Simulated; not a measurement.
# TiH+ (quintet): inputs that go wrong at distance Ti1–H2 = 1.785 Å

1 input is run for TiH+ (quintet) as typed; the log has to tell whether the result can be used and what must change.

Computed with an electronic-structure code, Gaussian basis. Level: the settings change from run to run.

49 further runs of the same task are left out: 22 for a known fault of the program, 18 that didn't finish, 9 set aside as unsound or not needed.

**1. What is computed**

The geometry derives from a PBE0/def2-TZVP stationary point (not a proven minimum). One bond is set to the value named and the two fragments are kept rigid.

2 atoms, charge 1, spin multiplicity 5.

Atoms are counted from 1 here; the program's logs count them from 0.

Bond lengths: Ti1–H2 1.785 Å.

**2. Attempt 1**

The input, in.yaml:

```yaml
crystal:
  periodic: [false, false, false]
  atoms:
    - {symbol: Ti, position_ang: [0.000000, 0.000000, 0.000000]}
    - {symbol: H, position_ang: [0.000000, 0.000000, 1.785000]}
basis:
  gaussian: {orbitals: aug-cc-pVTZ}
total_charge: 1
magnetization: {spin_polarized: false, initial_magnetization: 4}
correlation: {method: ccsdtq, electrons: all}
scf: {lower_state_search: off}
```

Started as:

```
$ dft run in.yaml --threads 1 --pin off --events-out ev --progress --plain --max-ram 2393MiB
```

The program printed:

```text
Functional definition: HF
  name "HF"
  cite "Fock, Z. Phys. 61, 126 (1930) doi:10.1007/BF01340294"
  parent pbe
  exchange = exact_x
  correlation = 0
these checks for a lower state are left out or cut short: stability, starts, cluster_reference, orbital_swaps, neighbouring_geometries, increment
1326 factors; integrals over basis functions are off by at most 2.0e-7 eV
mean field evaluation 1: about -23091.2975 eV, gradient 2.8e1 eV
mean field evaluation 2: about -23091.2979 eV, gradient 2.8e1 eV
mean field evaluation 4: about -23093.2207 eV, gradient 4.3e0 eV
mean field evaluation 8: about -23093.3519 eV, gradient 6.6e-1 eV
mean field evaluation 16: about -23093.3816 eV, gradient 2.1e-6 eV
mean field -23093.38163772 eV, -848.6661219300 hartree, gradient 2.1e-6 eV, S^2 6.000000; 0 other end points of the search recorded, 0 dependent functions left out
reference -23093.38163772 eV, -848.6661219300 hartree; 13, 9 occupied and 103, 107 virtual orbitals, 1326 factors
Error: with its amplitudes the run needs 3263.13 GiB of memory by its plan, which may be too low or too high, and 2.33 GiB are given
refused for memory
```

It took 6 s on 1 thread of Arm Neoverse V1, shared host.

**Diagnosis.** The run was refused for memory. The method is too large for the memory allowed. Fix: freeze cores, shrink the basis or take a lower level.

**3. Summary**

| attempt | level | ended | cause | time |
| --- | --- | --- | --- | --- |
| 1 | CCSDTQ on ROHF/aug-cc-pVTZ | out of memory | the method is too large for the memory allowed | 6 s |

1 out of memory.
